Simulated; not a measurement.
# ZnS: stress in a strained cell, part 2 of 2

ZnS is deformed so: equal xx and yy strain of -1 %. What stress and forces result, by LAPW, PAW and all-electron datasets made for the crystal?

DFT PBE; a database cell (COD). «Crystal datasets» are all-electron PAW datasets made for this crystal.

### 5 All-electron PAW on datasets made for the crystal

File input.yaml:

```yaml
crystal:
  lattice:
    - [0.0, 2.6776035, 2.70465]
    - [2.6776035, 0.0, 2.70465]
    - [2.6776035, 2.6776035, 0.0]
  atoms:
    - { symbol: Zn, position: [0.0, 0.0, 0.0] }
    - { symbol: S, position: [0.75, 0.75, 0.75] }
kpoints:
  mp_grid: { grid: [8, 8, 8] }
scf:
  occupations: { method: fermi_dirac, width: 0.01 }
hamiltonian:
  xc: pbe
  pseudopotentials: { kind: all_electron, datasets: crystal }
output:
  forces: true
  stress: true
  eigenvalues: true
  efg: { contact_densities: true }
```

The run is started by

```bash
$ dft run input.yaml --threads 1 --pin off --max-ram 3072MiB --backend cpu --events-out ev --progress --plain --runs-dir out
```

Standard output:

```text
hamiltonian.pseudopotentials.datasets: crystal makes datasets for this crystal and solves the spheres of its atoms anew in each pass: cutoff 280.0 eV, the density's 1120.0 eV; for an error of 0.50 meV an atom under PBE, 1.0 meV for the cell; an energy difference from a run of another recipe may be off by several times the error for the cell, under r2SCAN by more, where some 0.1 meV an atom stays at smaller errors; S in spheres of 1.058 Å, 6 of its electrons in bands; Zn in spheres of 1.265 Å, 12 of its electrons in bands, 8 on its site; only band paths and densities of states list, in semicore columns, the levels of the semicore shells that are solved separately: 3s of Zn, 3p of Zn
Engine: dft
Pseudopotentials: kind: all_electron
Pseudopotential: Zn, paw, valence charge 20, recommended cutoff 280 eV (normal), Koelling and Harmon's equation, gaussian nucleus
Pseudopotential: S, paw, valence charge 6, recommended cutoff 280 eV (normal), Koelling and Harmon's equation, gaussian nucleus
Functional definition: PBE
  parameter kappa = 0.804
  parameter beta = 0.06672455060314922
  exchange = pbe_x(kappa = kappa, mu = beta*pi^2/3)
  correlation = pbe_c(beta = beta)
Crystal: 2 atoms, lattice volume = 38.782 Å³
Basis set: ecut = 280 eV, 411 PW (Γ), exchange–correlation on 48×48×48 points (8 copies of the dense FFT grid, shifted against one another)
Bands: 13, of which v1, the nominal top of the filled ones, is band 9 counted from 1 (8 counted from 0)
Symmetry: 8 space group operations
Space group: I-4m2 (ITA 119), of the structure as read, at distance tolerance 3.4e-5 Å
k-points: 59 of 512 (time reversal used)
Non-local potential: Zn, projectors of the file, l = 0: 1, l = 1: 1, l = 2: 2
Non-local potential: S, projectors of the file, l = 0: 1, l = 1: 1, l = 2: 2
PAW form: soft (Blöchl's): semilocal exchange-correlation on the pseudo side does not see the compensation charge
PAW one-centre angular grid: Zn, 590 points (default); XC on its mesh's 1897 points in the sphere
PAW one-centre angular grid: S, 110 points (default); XC on its mesh's 1901 points in the sphere
Initial density: superposition of atomic densities (neutral atoms: chi_scale 0, normalization atom)
Initial wavefunctions: pseudopotential atomic-orbital guess
Functional: x = pbe(κ = 0.804, μ = 0.2195149727645171), c = pbe(β = 0.06672455060314922)
iter 1 solved again at ethr=7.14e-3 eV; its pass at ethr=1.00e-1 eV (dr2=1.28e0 eV) is discarded
SCF iter   1: F=—  HF=-59737.671133 eV  |F-HF|=—  |Δ(HF+E_count)|=         —  Δρ=4.47e-2  dr2=1.27e0  ethr=7.14e-3  ⟨swp⟩=2.1  Hψ=4260  notcnv=0
preconditioner: auto → none  [insulator: Δε(μ)=2.394 eV  Ē_g=11.687 eV  σ=0.010 eV  W_gap=1.00  n_scr=14 (ndim 8)  ℏωp=25.3 eV  f_vac=0.000  D(μ)=0.00/eV (n_scr^D=0)  ε∞_Penn≈5.7]
iter 2 solved again at ethr=4.41e-4 eV; its pass at ethr=7.05e-3 eV (dr2=7.94e-2 eV) is discarded
SCF iter   2: F=—  HF=-59737.350666 eV  |F-HF|=—  |Δ(HF+E_count)|=   3.20e-1  Δρ=1.78e-2  dr2=8.00e-2  ethr=4.41e-4  ⟨swp⟩=2.2  Hψ=3584  notcnv=0  defer=3
SCF iter   3: F=—  HF=-59737.328214 eV  |F-HF|=—  |Δ(HF+E_count)|=   2.25e-2  Δρ=9.66e-3  dr2=2.91e-2  ethr=4.41e-4  ⟨swp⟩=3.1  Hψ=2244  notcnv=0  defer=3
SCF iter   4: F=—  HF=-59737.324181 eV  |F-HF|=—  |Δ(HF+E_count)|=   4.03e-3  Δρ=3.73e-3  dr2=4.10e-3  ethr=1.61e-4  ⟨swp⟩=3.1  Hψ=2568  notcnv=0  defer=3
SCF iter   5: F=—  HF=-59737.321595 eV  |F-HF|=—  |Δ(HF+E_count)|=   2.59e-3  Δρ=7.58e-4  dr2=1.61e-4  ethr=2.28e-5  ⟨swp⟩=3.1  Hψ=1942  notcnv=0  defer=4
SCF iter   6: F=—  HF=-59737.322930 eV  |F-HF|=—  |Δ(HF+E_count)|=   1.34e-3  Δρ=1.51e-4  dr2=4.25e-6  ethr=8.94e-7  ⟨swp⟩=3.1  Hψ=2463  notcnv=0  defer=3
SCF iter   7: F=—  HF=-59737.322937 eV  |F-HF|=—  |Δ(HF+E_count)|=   6.99e-6  Δρ=6.45e-5  dr2=1.26e-6  ethr=2.36e-8  ⟨swp⟩=3.0  Hψ=1819  notcnv=0  defer=2
SCF iter   8: F=-59737.322937 eV  HF=-59737.322937 eV  |F-HF|=1.54e-9  |Δ(HF+E_count)|=   6.27e-7  Δρ=3.48e-6  dr2=2.35e-9  ethr=7.01e-9  ⟨swp⟩=3.0  Hψ=1794  notcnv=0  defer=2
SCF 1 converged in 8 iterations: F = -59737.322934 eV  dr2 = 2.35e-9
  Residual-converged pass: ⟨swp⟩=4.0  Hψ=2189  notcnv=0  max |occ|·‖R‖ = 5.0e-6 eV (tolerance 5.3e-6 eV)  dr2=2.63e-9  dr2_onsite=1.87e-8  max |Δocc| = 0.0e0
SCF converged after 8 iterations
Free energy (F): -59737.322934 eV
Harris-Foulkes:  -59737.322934 eV  (|F-HF|=1.54e-9)
Internal energy: -59737.322934 eV  (E = F + TS)
E sigma→0 (E₀):  -59737.322934 eV
Past the cutoff: the bands carry plane waves up to 1.75 times it, of which those up to 1.5 times it add -0.000304 eV an atom, each by itself; the spheres take 0.000324 eV an atom off the energy for waves past 1.75 times it
By the cutoff:   a pressure is off by up to 0.008 GPa (1.2 times the spheres' own share and the shells' term, over an atom's volume, and 0.004 GPa: a bound that held against runs at twice the plane waves)
Past the cutoffs: a stress includes 0.0028 GPa for waves and charges beyond them, in addition to the slope of what the spheres take
In the spheres:  the bands' charges fall short by 2.5e-6 e at most (sound up to 1e-3), those of shells solved beside the bands by 2.2e-8 e (sound up to 5e-4)
Fermi energy:    8.665061 eV
--- Per-component energies (eV) ---
  The terms above E_closure are by the made datasets' own strengths, without shells solved beside the bands.
--- Forces (eV/Å), atoms counted from 1 ---
  atom   1  Zn    -0.00000000     0.00000000     0.00000000
  atom   2  S      0.00000000     0.00000000    -0.00000000
  max |Σ_I F_I| component: 3.47e-17 eV/Å
--- Stress (GPa, compression-positive) ---
        3.102573       0.000000      -0.000000
        0.000000       3.102573       0.000000
        0.000000       0.000000       2.695012
  P = ⅓ Tr σ = 2.9667 GPa (29.667 kbar)
  It holds what live shells' own plane waves past their cutoff add
--- PAW observables at the nuclei: V_zz in 10²¹ V/m², potentials from the cell's mean, atoms counted from 1 ---
  atom   1  Zn V_zz =    -0.191457   η = 0.0000   by run symmetry: allowed
            electrostatic potential = -3941.719724 V   contact ρ = 166675.620004 e/Å³
  atom   2  S  V_zz =    +0.213085   η = 0.0000   by run symmetry: allowed
            electrostatic potential = -1633.126573 V   contact ρ = 19782.973796 e/Å³
--- Band table (eV; the first three rows and the last of 59) ---
  k-point 0: bands = ["-5.6988", "1.1545", "1.1606", "1.1606", "1.6767", "1.6802", "7.5375", "7.5741", "7.5741", "9.7490", "13.9206"]
  k-point 1: bands = ["-5.5785", "1.1578", "1.1785", "1.1826", "1.6753", "1.6780", "6.4381", "7.3954", "7.4250", "10.5652", "13.8413"]
  k-point 2: bands = ["-5.2635", "1.2017", "1.2257", "1.2311", "1.6797", "1.6803", "4.6928", "7.0594", "7.1008", "11.0864", "14.4855"]
  k-point 58: bands = ["-4.4277", "1.1135", "1.5175", "1.5175", "1.7563", "1.8907", "2.9003", "5.3173", "5.3173", "10.9621", "11.6935"]
```

Run time: 9.4 s. Hardware: 1 thread of Intel Xeon 6975P-C (Granite Rapids), shared host; peak memory 0.56 GiB.

This run gives: pressure 2.97 GPa; gap on the k mesh 2.17 eV; Vzz Zn1 -0.19 (η = 0.00), S2 0.21 (η = 0.00) (10²¹ V/m²).

### 6 Side by side

Stress (GPa, compression positive):

| method | xx | yy | zz | yz | xz | xy |
| --- | --- | --- | --- | --- | --- | --- |
| LAPW | 3.10 | 3.10 | 2.70 | 0.00 | 0.00 | 0.00 |
| PAW | 3.10 | 3.10 | 2.69 | 0.00 | 0.00 | 0.00 |
| crystal datasets | 3.10 | 3.10 | 2.70 | 0.00 | 0.00 | 0.00 |

```
          method  pressure (GPa)  gap on the k mesh (eV)  Vzz Zn1 (10²¹ V/m²)  Vzz S2 (10²¹ V/m²)  SCF cycles, all passes
            LAPW            2.97                    2.17                    –                   –                       7
             PAW            2.96                    2.17                -0.19                0.21                       6
crystal datasets            2.97                    2.17                -0.19                0.21                       8
```

### 7 Summary of results

The summary covers parts 1 to 2.

| quantity | value |
| --- | --- |
| pressure | LAPW 2.97, PAW 2.96, crystal datasets 2.97 GPa |
| largest shear or deviatoric stress (LAPW) | 0.27 GPa |

**Reading.** The largest part of the stress beyond the pressure is 0.27 GPa in size, in the zz component; the atoms are carried along and not relaxed. No run of the undeformed cell stands beside it, so the pressure holds what the given cell had before the change. PAW: stress within 0.01 GPa of LAPW. Crystal datasets: stress within 0.01 GPa of LAPW.
